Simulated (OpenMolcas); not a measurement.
**Pd⁵⁺ among point charges: CASSCF and CASPT2 levels and susceptibility**

How does a field of 3 point charges split the states of Pd⁵⁺, and what χT follows?

Method: state-averaged CASSCF and CASPT2, spin-orbit coupling by RASSI with atomic mean-field integrals. Code: OpenMolcas 26.06.

### 1 What is computed

| Quantity | Value |
| --- | --- |
| Species | Pd⁵⁺ (palladium, Z = 46, 41 electrons) |
| Basis | ANO-RCC-VTZP [7s6p4d2f1g], 68 functions |
| Scalar Hamiltonian | DKH2, point nucleus |
| Inactive shells | 1s 2s 2p 3s 3p 3d 4s 4p |
| Active space | 5 electrons in 5 orbitals (4d) |
| Some configurations of this space | 4d5 |
| Orbitals | optimised for each spin and parity, averaged over all roots |

Outer shells as boxes (Hund's rule):

4d5
```
4d [↑ ][↑ ][↑ ][↑ ][↑ ]
```

The ion sits among 3 point charges of -2 e arranged as a planar triangle (D3h), 1.94 Å from the ion.

Each step is its own input file, run in one work folder so that later steps find the files of earlier ones. Labels, J, g values, rates, χT and fits are worked out afterwards by a script from the matrices that RASSI stores.

### 2 One- and two-electron integrals

a.inp

```
&GATEWAY
Coord
1

Pd 0.0 0.0 0.0
Basis=ANO-RCC-VTZP
Group=NoSym
NoMove
AngMom=0.0 0.0 0.0
AMFI
XField
3 Angstrom 0
1.940000 0.000000 0.000000 -2.000000
-0.970000 1.680089 0.000000 -2.000000
-0.970000 -1.680089 0.000000 -2.000000
&SEWARD
```

The run is started by

```bash
$ OMP_NUM_THREADS=1 MOLCAS_MEM=1689 MOLCAS_PROJECT=a pymolcas a.inp > a.log
```

The program printed:

```text
Basis set label: PD.ANO-RCC...7S6P4D2F1G.

      Electronic valence basis set:
      ------------------
      Associated Effective Charge  46.000000 au
      Associated Actual Charge     46.000000 au
      Nuclear Model: Point charge

      Shell  nPrim  nBasis  Cartesian Spherical Contaminant
         s      21       7        X
         p      18       6        X
         d      13       4                 X
         f       6       2                 X
         g       4       1                 X
                  Relativistic Douglas-Kroll-Hess integrals:
                    - DKH order of Hamiltonian: 2
                    - DKH order of Properties : 0
                  Atomic mean-field integrals
```

### 3 Reference wave functions, sextets, 1 root

a.inp

```
&RASSCF
FileOrb=start.orb
Symmetry=1
Spin=6
nActEl=5 0 0
Inactive=18
Ras2=5
CIRoot=1 1 1
SDav=1
CIMx=300
Iter=120 100
PrWF=0.3
OrbListing=Nothing
MaxOrb=0
>>> COPY $Project.JobIph JOB001
```

The run is started by

```bash
$ OMP_NUM_THREADS=1 MOLCAS_MEM=1689 MOLCAS_PROJECT=a pymolcas a.inp > a.log
```

start.orb holds the contracted functions of the basis, ordered by shell, or the orbitals of the step before.

The program printed:

```text
Wave function specifications:
      -----------------------------

      Number of closed shell electrons          36
      Number of electrons in active shells       5
      Max number of holes in RAS1 space          0
      Max nr of electrons in RAS3 space          0
      Number of inactive orbitals               18
      Number of active orbitals                  5
      Number of secondary orbitals              45
      Spin quantum number                      2.5
      State symmetry                             1
Orbital specifications:
      -----------------------

      Symmetry species                           1
                                                 a
      Frozen orbitals                            0
      Inactive orbitals                         18
      Active orbitals                            5
      RAS1 orbitals                              0
      RAS2 orbitals                              5
      RAS3 orbitals                              0
      Secondary orbitals                        45
      Deleted orbitals                           0
      Number of basis functions                 68
      Number of CSFs                             1
      Number of root(s) required                 1
      Iter CI   SX   CI       RASSCF       Energy    max ROT     max BLB   max BLB  Level Ln srch  Step   QN
          iter iter root      energy       change     param      element    value   shift minimum  type update
 Nr of preliminary CI iterations:   1
      Total energies have been shifted. Add                -5000.00 au
        1   1   10    1   -43.00489288    0.00E+00   2.47E-01*  17  28 1  7.68E-01*  0.00   0.00    SX    NO
        2   1   11    1   -44.07937440   -1.07E+00*  4.95E-02   18  32 1  1.99E-01*  0.00   0.00    SX    NO
        3   1   10    1   -44.13121287   -5.18E-02* -8.04E-03   13  44 1  3.30E-02*  0.00   0.00    SX    NO
        4   1    9    1   -44.13236726   -1.15E-03* -1.71E-03   18  32 1  1.13E-02*  0.00   0.00    SX    NO
        5   1    9    1   -44.13247375   -1.06E-04*  5.86E-04   17  31 1 -3.52E-03*  0.00   0.73    QN   YES
        6   1    7    1   -44.13249117   -1.74E-05* -2.43E-05   18  29 1 -9.85E-05   0.00   1.00    QN   YES
        7   1    5    1   -44.13249119   -1.47E-08*  7.10E-06   18  29 1 -1.92E-05   0.00   1.08    QN   YES
        8   1    3    1   -44.13249119   -5.03E-10   1.22E-06   17  19 1 -2.55E-06   0.00   1.05    QN   YES
      Convergence after  8 iterations
        9   1    3    1   -44.13249119   -1.82E-11   1.22E-06   18  29 1  6.09E-07   0.00   1.05    QN   YES
      Natural orbitals and occupation numbers for root  1
      sym 1:   1.000000   1.000000   1.000000   1.000000   1.000000
::    RASSCF root number  1 Total energy:  -5044.13249119
```

### 4 Reference wave functions, quartets, 24 roots

a.inp

```
&RASSCF
FileOrb=start.orb
Symmetry=1
Spin=4
nActEl=5 0 0
Inactive=18
Ras2=5
CIRoot=24 24 1
SDav=24
CIMx=300
Iter=120 100
PrWF=0.3
OrbListing=Nothing
MaxOrb=0
>>> COPY $Project.JobIph JOB002
```

The program printed (excerpt; [...] marks lines left out):

```text
[...]
      Number of active orbitals                  5
[...]
      Spin quantum number                      1.5
[...]
      Active orbitals                            5
[...]
      Number of CSFs                            24
      Number of root(s) required                24
[...]
      Convergence after  7 iterations
[...]
      Natural orbitals and occupation numbers for root  1
      sym 1:   0.671817   1.328183   1.000000   1.328183   0.671817
      Natural orbitals and occupation numbers for root  2
      sym 1:   0.671853   1.328147   1.000000   1.328146   0.671854
      Natural orbitals and occupation numbers for root  3
      sym 1:   0.426385   1.573615   1.000000   1.000000   1.000000
::    RASSCF root number  1 Total energy:  -5043.99914595
::    RASSCF root number  2 Total energy:  -5043.99911276
::    RASSCF root number  3 Total energy:  -5043.99627271
[...]
::    RASSCF root number 21 Total energy:  -5043.86719737
::    RASSCF root number 22 Total energy:  -5043.86714960
::    RASSCF root number 23 Total energy:  -5043.85789532
::    RASSCF root number 24 Total energy:  -5043.85789532
```

### 5 CASSCF: doublets, 75 roots

a.inp

```
&RASSCF
FileOrb=start.orb
Symmetry=1
Spin=2
nActEl=5 0 0
Inactive=18
Ras2=5
CIRoot=75 75 1
SDav=75
CIMx=300
Iter=120 100
PrWF=0.3
OrbListing=Nothing
MaxOrb=0
>>> COPY $Project.JobIph JOB003
```

The program printed (excerpt; [...] marks lines left out):

```text
[...]
      Number of active orbitals                  5
[...]
      Spin quantum number                      0.5
[...]
      Active orbitals                            5
[...]
      Number of CSFs                            75
      Number of root(s) required                75
[...]
      Convergence after  7 iterations
[...]
      Natural orbitals and occupation numbers for root  1
      sym 1:   0.725036   1.219404   1.219406   0.725036   1.111118
      Natural orbitals and occupation numbers for root  2
      sym 1:   0.688167   1.425798   1.424634   0.997584   0.463817
      Natural orbitals and occupation numbers for root  3
      sym 1:   0.463817   1.424633   0.688167   0.997583   1.425799
::    RASSCF root number  1 Total energy:  -5043.92809745
::    RASSCF root number  2 Total energy:  -5043.92799425
::    RASSCF root number  3 Total energy:  -5043.92799425
[...]
::    RASSCF root number 27 Total energy:  -5043.89327649
::    RASSCF root number 28 Total energy:  -5043.88825217
::    RASSCF root number 29 Total energy:  -5043.88824623
::    RASSCF root number 30 Total energy:  -5043.88385963
```

### 6 State interaction with spin-orbit coupling

a.inp

```
&RASSI
NrOfJobIphs=3 1 24 75
1
1 2 3 4 5 6 7 8 9 10 11 12 13 14 15 16 17 18 19 20 21 22 23 24
1 2 3 4 5 6 7 8 9 10 11 12 13 14 15 16 17 18 19 20 21 22 23 24 25 26 27
28 29 30 31 32 33 34 35 36 37 38 39 40 41 42 43 44 45 46 47 48 49 50 51
52 53 54 55 56 57 58 59 60 61 62 63 64 65 66 67 68 69 70 71 72 73 74 75
IphNames
JOB001
JOB002
JOB003
EJob
SpinOrbit
DIPRint=1.0
SOCoupling=1000.0
Subsets=2
Property=9
'ANGMOM' 1 'ANGMOM' 2 'ANGMOM' 3 'MLTPL  1' 1 'MLTPL  1' 2 'MLTPL  1' 3
'AMFI' 1 'AMFI' 2 'AMFI' 3
SOProperty=3
'ANGMOM' 1 'ANGMOM' 2 'ANGMOM' 3
```

The program printed (excerpt; [...] marks lines left out):

```text
SPIN-FREE ENERGIES:
  (Shifted by EMIN (a.u.) =      -5044.1324911872)
 SF State       Relative EMIN(au)   Rel lowest level(eV)    D:o, cm**(-1)      L_eff
     1             0.0000000000        0.0000000000              0.0000         0.0
     2             0.1333452384        3.6285087864          29265.8970         3.9
     3             0.1333784227        3.6294117774          29273.1802         3.9
     4             0.1362184751        3.7066935404          29896.4996         3.8
     5             0.1362184780        3.7066936194          29896.5002         3.8
     6             0.1415098881        3.8506802228          31057.8305         3.1
     7             0.1415098895        3.8506802618          31057.8308         3.1
     8             0.1495639489        4.0698423833          32825.4926         4.0
     9             0.1495639489        4.0698423833          32825.4926         4.0
    10             0.1498614901        4.0779388906          32890.7953         4.0
[...]
Eigenvalues of complex Hamiltonian:
   -----------------------------------
  (Shifted by EMIN (a.u.) =      -5044.1324911872)
 SO State       Relative EMIN(au)   Rel lowest level(eV)    D:o, cm**(-1)     J-value
     1            -0.0024151541        0.0000000000              0.0000         2.5
     2            -0.0024151541        0.0000000000              0.0000         2.5
     3            -0.0023801013        0.0009538356              7.6932         2.1
     4            -0.0023801013        0.0009538356              7.6932         2.1
     5            -0.0023140818        0.0027503180             22.1828         1.2
     6            -0.0023140818        0.0027503180             22.1828         1.2
     7             0.1252306640        3.4734196581          28015.0189         3.3
     8             0.1252306640        3.4734196581          28015.0189         3.3
     9             0.1253378127        3.4763353240          28038.5353         3.5
    10             0.1253378127        3.4763353240          28038.5353         3.5
    11             0.1281002415        3.5515048416          28644.8183         3.8
[...]
```

Time for these steps: 20 s (1 thread of Intel Xeon 6975P-C (Granite Rapids), shared host).

States without spin-orbit coupling:

| state | degeneracy | E (cm-1) | free-ion L (%) |
| --- | --- | --- | --- |
| 6A1 | 1 | 0 | S (100) |
| 4A1 | 1 | 29266 | G (88) |
| 4A2 | 1 | 29273 | G (88) |
| 4E | 2 | 29896 | G (79) |
| 4E | 2 | 31058 | G (50) |
| 4E | 2 | 32825 | G (100) |
| 4A1 | 1 | 32891 | G (100) |
| 4E | 2 | 33618 | G (48) |
| 4E | 2 | 37887 | D (77) |
| 4A2 | 1 | 38342 | P (100) |
| 4A1 | 1 | 40157 | D (100) |
| 4E | 2 | 43619 | P (50) |
| 2A1 | 1 | 44859 | I (90) |
| 2E | 2 | 44882 | I (86) |
| 2A1 | 1 | 44902 | I (82) |
| 2A2 | 1 | 44905 | I (82) |
| 2E | 2 | 44967 | I (91) |
| 2E | 2 | 45421 | I (81) |
| 2E | 2 | 46761 | I (98) |
| doublet | 2 | 46937 | I (100) |
| 2A1 | 1 | 49644 | F (72) |
| 2A2 | 1 | 49654 | F (72) |
| 2E | 2 | 50132 | F (47) |
| 2E | 2 | 50249 | D (62) |

With spin-orbit coupling:

```json
{"E (cm-1)": "0.0", "Degeneracy": "2", "Label": "E1/2", "2S+1": "6", "g": "2.00 5.99 5.99"}
{"E (cm-1)": "7.7", "Degeneracy": "2", "Label": "E3/2", "2S+1": "6", "g": "0.00 0.00 5.99"}
{"E (cm-1)": "22.2", "Degeneracy": "2", "Label": "E1/2", "2S+1": "6", "g": "0.00 0.00 9.98"}
{"E (cm-1)": "28015", "Degeneracy": "2", "Label": "E1/2", "2S+1": "4", "g": "1.30 1.60 1.60"}
{"E (cm-1)": "28039", "Degeneracy": "2", "Label": "E3/2", "2S+1": "4", "g": "0.00 0.00 0.57"}
{"E (cm-1)": "28645", "Degeneracy": "2", "Label": "E1/2", "2S+1": "4", "g": "0.06 0.06 4.32"}
{"E (cm-1)": "28793", "Degeneracy": "2", "Label": "E1/2", "2S+1": "4", "g": "1.58 1.58 3.59"}
{"E (cm-1)": "29237", "Degeneracy": "2", "Label": "E1/2", "2S+1": "4", "g": "0.06 0.06 8.08"}
{"E (cm-1)": "29431", "Degeneracy": "2", "Label": "E3/2", "2S+1": "4", "g": "0.00 0.00 1.76"}
{"E (cm-1)": "29937", "Degeneracy": "2", "Label": "E3/2", "2S+1": "4", "g": "0.00 0.00 11.88"}
{"E (cm-1)": "30433", "Degeneracy": "2", "Label": "E1/2", "2S+1": "4", "g": "0.00 0.00 5.76"}
{"E (cm-1)": "30699", "Degeneracy": "2", "Label": "E1/2", "2S+1": "4", "g": "0.14 1.02 1.02"}
{"E (cm-1)": "31233", "Degeneracy": "2", "Label": "E1/2", "2S+1": "4", "g": "0.00 0.00 9.83"}
{"E (cm-1)": "31566", "Degeneracy": "2", "Label": "E3/2", "2S+1": "4", "g": "0.00 0.00 3.90"}
{"E (cm-1)": "32356", "Degeneracy": "2", "Label": "E1/2", "2S+1": "4", "g": "0.01 0.01 6.54"}
{"E (cm-1)": "32538", "Degeneracy": "2", "Label": "E1/2", "2S+1": "4", "g": "0.00 0.00 3.52"}
{"E (cm-1)": "32704", "Degeneracy": "2", "Label": "E1/2", "2S+1": "4", "g": "1.57 1.81 1.81"}
{"E (cm-1)": "32880", "Degeneracy": "2", "Label": "E1/2", "2S+1": "4", "g": "2.52 3.69 3.69"}
{"E (cm-1)": "32903", "Degeneracy": "2", "Label": "E1/2", "2S+1": "4", "g": "0.00 0.00 13.96"}
{"E (cm-1)": "32970", "Degeneracy": "2", "Label": "E1/2", "2S+1": "4", "g": "0.00 0.00 6.09"}
{"E (cm-1)": "32971", "Degeneracy": "2", "Label": "E3/2", "2S+1": "4", "g": "0.00 0.00 5.81"}
{"E (cm-1)": "33064", "Degeneracy": "2", "Label": "E1/2", "2S+1": "4", "g": "1.67 6.34 6.34"}
{"E (cm-1)": "33170", "Degeneracy": "2", "Label": "E3/2", "2S+1": "4", "g": "0.00 0.00 10.08"}
{"E (cm-1)": "33363", "Degeneracy": "2", "Label": "E3/2", "2S+1": "4", "g": "0.00 0.00 3.92"}
```

The table of states holds 24 of 66 computed; the rest, higher up, is left out. Labels of spin-orbit levels are those of the rotation subgroup (D3 for D3h). Principal g values are given for doublets only; a zero marks a field direction without first-order Zeeman splitting.

Powder χT (cm³ K/mol): 3.08 at 2 K, 3.75 at 5 K, 4.10 at 10 K, 4.27 at 20 K, 4.35 at 50 K, 4.36 at 100 K, 4.36 at 150 K, 4.36 at 200 K, 4.36 at 250 K, 4.36 at 300 K.

(Continued in part 2 of 2.)
